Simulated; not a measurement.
# GaAs: response to strain

Aim: deform GaAs (equal xx and yy strain of +1 %) and compute stress, forces and field gradients with LAPW, PAW and all-electron datasets made for the crystal.

Computed with an electronic-structure code (DFT LDA, scalar-relativistic, unless a step's input says otherwise).

## (1) Starting point

It takes space group F-43m (No. 216, cubic). The conventional cell has a = 5.654 Å, b = 5.654 Å, c = 5.654 Å, α = 90.00°, β = 90.00°, γ = 90.00°. Ga (site symmetry -43m) has 4 As at 2.45 Å as nearest neighbours. As (site symmetry -43m) has 4 Ga at 2.45 Å as nearest neighbours.

Structure file:

```xyz
2
Lattice="0.0000 2.8269 2.8268 2.8269 0.0000 2.8268 2.8269 2.8269 0.0000" Properties=species:S:1:pos:R:3 pbc="T T T"
Ga    0.0000    0.0000    0.0000
As    4.2403    4.2403    4.2403
```

Atoms are numbered in the order of the input: Ga1, As2.

## (2) The deformed structure

Space group F-43m before, I-4m2 after.

## (3) Full-potential LAPW

File input.yaml:

```yaml
crystal:
  lattice:
    - [0.0, 2.8551185, 2.82685]
    - [2.8551185, 0.0, 2.82685]
    - [2.8551185, 2.8551185, 0.0]
  atoms:
    - { symbol: Ga, position: [0.0, 0.0, 0.0] }
    - { symbol: As, position: [0.75, 0.75, 0.75] }
kpoints:
  mp_grid: { grid: [11, 11, 11] }
  band_path:
    path:
      - [0.0, 0.0, 0.0]
      - [0.0, 0.5, 0.5]
      - [0.25, 0.75, 0.5]
      - [0.0, 0.5, 0.0]
      - [0.0, 0.0, 0.0]
      - [0.5, 0.5, 0.0]
      - [0.3775125, 0.6224875, 0.0]
      - [-0.3775125, 0.3775125, 0.0]
      - [0.0, 0.0, 0.0]
    npoints: 5
scf:
  occupations: { method: fermi_dirac, width: 0.05 }
hamiltonian:
  xc: lda
  pseudopotentials: { kind: all_electron, lapw: { basis_error: 0.0005 } }
output:
  forces: true
  stress: true
  eigenvalues: true
```

Command:

```bash
$ dft run input.yaml --threads 1 --pin off --max-ram 3072MiB --backend cpu --events-out ev --progress --plain --runs-dir out
```

The program printed, cut to the lines that bear on the results:

```text
LAPW: plane waves up to 9.396 Å⁻¹, error target 5.0e-4 eV per atom; small_component_spin mean_spin; Ga in spheres of 1.241 Å, 21 of its electrons in bands, Dirac shells []; As in spheres of 1.223 Å, 23 of its electrons in bands, Dirac shells []
[...]
Pseudopotentials: kind: all_electron
Pseudopotential: Ga, LAPW, valence charge 21, Koelling and Harmon's equation, gaussian nucleus
Pseudopotential: As, LAPW, valence charge 23, Koelling and Harmon's equation, gaussian nucleus
Functional definition: SPW92
[...]
Crystal: 2 atoms, lattice volume = 46.087 Å³
Basis set: ecut = 336.34532410754997 eV, 637 PW (Γ), exchange–correlation at level 2
Bands: 27, of which v1, the nominal top of the filled ones, is band 22 counted from 1 (21 counted from 0)
Symmetry: 8 space group operations
Space group: I-4m2 (ITA 119), of the structure as read, at distance tolerance 3.6e-5 Å
k-points: 126 of 1331 (time reversal used)
[...]
SCF iter   1: F=—  HF=-114266.329200 eV  |F-HF|=—  |Δ(HF+E_count)|=         —  Δρ=2.94e-2  dr2=5.35e-1  ethr=1.21e-3  ⟨swp⟩=2.0  Hψ=20955  notcnv=0
[...]
the basis was enlarged: its passes take 113.2 KiB over the memory plan, 1 of 1 planned eigensolver slots
[...]
SCF iter   7: F=-114266.121484 eV  HF=-114266.121484 eV  |F-HF|=1.37e-9  |Δ(HF+E_count)|=   5.45e-7  Δρ=7.18e-6  dr2=1.74e-8  ethr=1.80e-9  ⟨swp⟩=2.3  Hψ=9488  notcnv=0
[...]
NSCF: frozen V_eff on 41 k-points
SCF converged after 7 iterations
Free energy (F): -114266.121484 eV
[...]
E sigma→0 (E₀):  -114266.121385 eV
Entropy (-TS):   -0.000198 eV (-0.099 meV/atom)
Fermi energy:    8.879904 eV
[...]
--- Forces (eV/Å), atoms counted from 1 ---
  atom   1  Ga     0.00000000     0.00000000     0.00000000
  atom   2  As    -0.00000000     0.00000000     0.00000000
[...]
--- Stress (GPa, compression-positive) ---
       -3.279977       0.000000      -0.000000
        0.000000      -3.279977       0.000000
       -0.000000       0.000000      -2.671548
  P = ⅓ Tr σ = -3.0772 GPa (-30.772 kbar)
--- Band table (eV; the first three rows and the last of 126) ---
[...]
```

Wall time 33 s (1 thread of Intel Xeon 6975P-C (Granite Rapids), shared host); peak memory 0.61 GiB.

This run gives: pressure -3.08 GPa; gap 0.10 eV, direct at Γ.

## (4) PAW on the default files

File input.yaml:

```yaml
crystal:
  lattice:
    - [0.0, 2.8551185, 2.82685]
    - [2.8551185, 0.0, 2.82685]
    - [2.8551185, 2.8551185, 0.0]
  atoms:
    - { symbol: Ga, position: [0.0, 0.0, 0.0] }
    - { symbol: As, position: [0.75, 0.75, 0.75] }
kpoints:
  mp_grid: { grid: [11, 11, 11] }
scf:
  occupations: { method: fermi_dirac, width: 0.05 }
hamiltonian:
  xc: lda
  pseudopotentials: { kind: paw }
output:
  forces: true
  stress: true
  eigenvalues: true
  efg: { contact_densities: true }
```

Command:

```bash
$ dft run input.yaml --threads 1 --pin off --max-ram 3072MiB --backend cpu --events-out ev --progress --plain --runs-dir out
```

The program printed, cut to the lines that bear on the results:

```text
[...]
Pseudopotentials: kind: paw
Pseudopotential: Ga, paw, valence charge 13, recommended cutoff 420 eV (normal)
Pseudopotential: As, paw, valence charge 15, recommended cutoff 420 eV (normal)
[... 1 set-up line as earlier in the session ...]
[...]
Crystal: 2 atoms, lattice volume = 46.087 Å³
Basis set: ecut = 420 eV, 909 PW (Γ)
Bands: 18, of which v1, the nominal top of the filled ones, is band 14 counted from 1 (13 counted from 0)
[... 2 set-up lines as earlier in the session ...]
k-points: 126 of 1331 (time reversal used)
[...]
SCF iter   1: F=—  HF=-8481.278607 eV  |F-HF|=—  |Δ(HF+E_count)|=         —  Δρ=5.25e-3  dr2=8.86e-3  ethr=1.77e-3  ⟨swp⟩=5.9  Hψ=11031  notcnv=0
[...]
  atom   1  Ga    -0.00000000     0.00000000     0.00000000
  atom   2  As     0.00000000    -0.00000000    -0.00000000
[...]
--- Stress (GPa, compression-positive) ---
       -3.308487       0.000000       0.000000
       -0.000000      -3.308487       0.000000
        0.000000       0.000000      -2.699143
  P = ⅓ Tr σ = -3.1054 GPa (-31.054 kbar)
--- PAW observables at the nuclei: V_zz in 10²¹ V/m², potentials from the cell's mean, atoms counted from 1 ---
  atom   1  Ga V_zz =    +0.179868   η = 0.0000   by run symmetry: allowed
            electrostatic potential = -4130.398021 V   contact ρ = 186471.039974 e/Å³
  atom   2  As V_zz =    -0.227371   η = 0.0000   by run symmetry: allowed
            electrostatic potential = -4514.100398 V   contact ρ = 234349.858907 e/Å³
--- Band table (eV; the first three rows and the last of 126) ---
  k-point 0: bands = ["-27.6723", "-27.6714", "-27.6714", "-27.6629", "-27.6619", "-7.2608", "-7.2608", "-7.2586", "-7.1874", "-7.1860", "-5.0400", "7.5839", "7.5839", "7.6390", "7.7395", "11.2663", "11.2935", "11.2935"]
[...]
```

It took 5 s on 1 thread of Intel Xeon 6975P-C (Granite Rapids), shared host; peak memory 0.48 GiB.

Result: pressure -3.11 GPa; Vzz Ga1 0.18 (η = 0.00), As2 -0.23 (η = 0.00) (10²¹ V/m²).

## (5) All-electron PAW on datasets made for the crystal

Edit input.yaml of step 4 so:

```diff
@@ -14,3 +14,3 @@
   xc: lda
-  pseudopotentials: { kind: paw }
+  pseudopotentials: { kind: all_electron, datasets: crystal }
 output:
```

Command:

```bash
$ dft run input.yaml --threads 1 --pin off --max-ram 3072MiB --backend cpu --events-out ev --progress --plain --runs-dir out
```

The program printed, cut to the lines that bear on the results:

```text
[...]
[... 1 set-up line as earlier in the session ...]
Pseudopotential: Ga, paw, valence charge 13, recommended cutoff 220 eV (normal), Koelling and Harmon's equation, gaussian nucleus
Pseudopotential: As, paw, valence charge 15, recommended cutoff 220 eV (normal), Koelling and Harmon's equation, gaussian nucleus
[... 1 set-up line as earlier in the session ...]
[...]
Crystal: 2 atoms, lattice volume = 46.087 Å³
Basis set: ecut = 220 eV, 331 PW (Γ)
Bands: 13, of which v1, the nominal top of the filled ones, is band 9 counted from 1 (8 counted from 0)
[... 2 set-up lines as earlier in the session ...]
k-points: 126 of 1331 (time reversal used)
[...]
SCF iter   1: F=—  HF=-114266.327252 eV  |F-HF|=—  |Δ(HF+E_count)|=         —  Δρ=3.32e-2  dr2=6.22e-1  ethr=3.27e-3  ⟨swp⟩=3.4  Hψ=9384  notcnv=0
[...]
  atom   1  Ga    -0.00000000    -0.00000000     0.00000000
  atom   2  As     0.00000000     0.00000000     0.00000000
[...]
--- Stress (GPa, compression-positive) ---
       -3.278052       0.000000      -0.000000
        0.000000      -3.278052       0.000000
        0.000000       0.000000      -2.669738
  P = ⅓ Tr σ = -3.0753 GPa (-30.753 kbar)
  It holds what live shells' own plane waves past their cutoff add
--- PAW observables at the nuclei: V_zz in 10²¹ V/m², potentials from the cell's mean, atoms counted from 1 ---
  atom   1  Ga V_zz =    +0.184642   η = 0.0000   by run symmetry: allowed
            electrostatic potential = -4126.957352 V   contact ρ = 186537.590716 e/Å³
  atom   2  As V_zz =    -0.226426   η = 0.0000   by run symmetry: allowed
            electrostatic potential = -4510.579564 V   contact ρ = 234417.040103 e/Å³
--- Band table (eV; the first three rows and the last of 126) ---
  k-point 0: bands = ["-6.0898", "-6.0898", "-6.0878", "-6.0162", "-6.0150", "-3.8877", "8.7382", "8.7382", "8.7934", "8.8916", "12.4209"]
[...]
```

It took 10 s on 1 thread of Intel Xeon 6975P-C (Granite Rapids), shared host; peak memory 0.65 GiB.

Read from it: pressure -3.08 GPa; Vzz Ga1 0.18 (η = 0.00), As2 -0.23 (η = 0.00) (10²¹ V/m²).

## (6) Stress and forces compared

Stress (GPa, compression positive):

```
          method     xx     yy     zz    yz    xz    xy
            LAPW  -3.28  -3.28  -2.67  0.00  0.00  0.00
             PAW  -3.31  -3.31  -2.70  0.00  0.00  0.00
crystal datasets  -3.28  -3.28  -2.67  0.00  0.00  0.00
```

```
          method  pressure (GPa)  gap on the k mesh (eV)  Vzz Ga1 (10²¹ V/m²)  Vzz As2 (10²¹ V/m²)  SCF cycles, all passes
            LAPW           -3.08                    0.10                    –                    –                       7
             PAW           -3.11                       –                 0.18                -0.23                       6
crystal datasets           -3.08                       –                 0.18                -0.23                       8
```

## (7) Results

| quantity | value |
| --- | --- |
| pressure | LAPW -3.08, PAW -3.11, crystal datasets -3.08 GPa |
| largest shear or deviatoric stress (LAPW) | 0.41 GPa |

In words: The largest part of the stress beyond the pressure is 0.41 GPa in size, in the zz component; the atoms are carried along and not relaxed. No run of the undeformed cell stands beside it, so the pressure holds what the given cell had before the change. PAW: stress within 0.03 GPa of LAPW. Crystal datasets: stress within 0.01 GPa of LAPW.
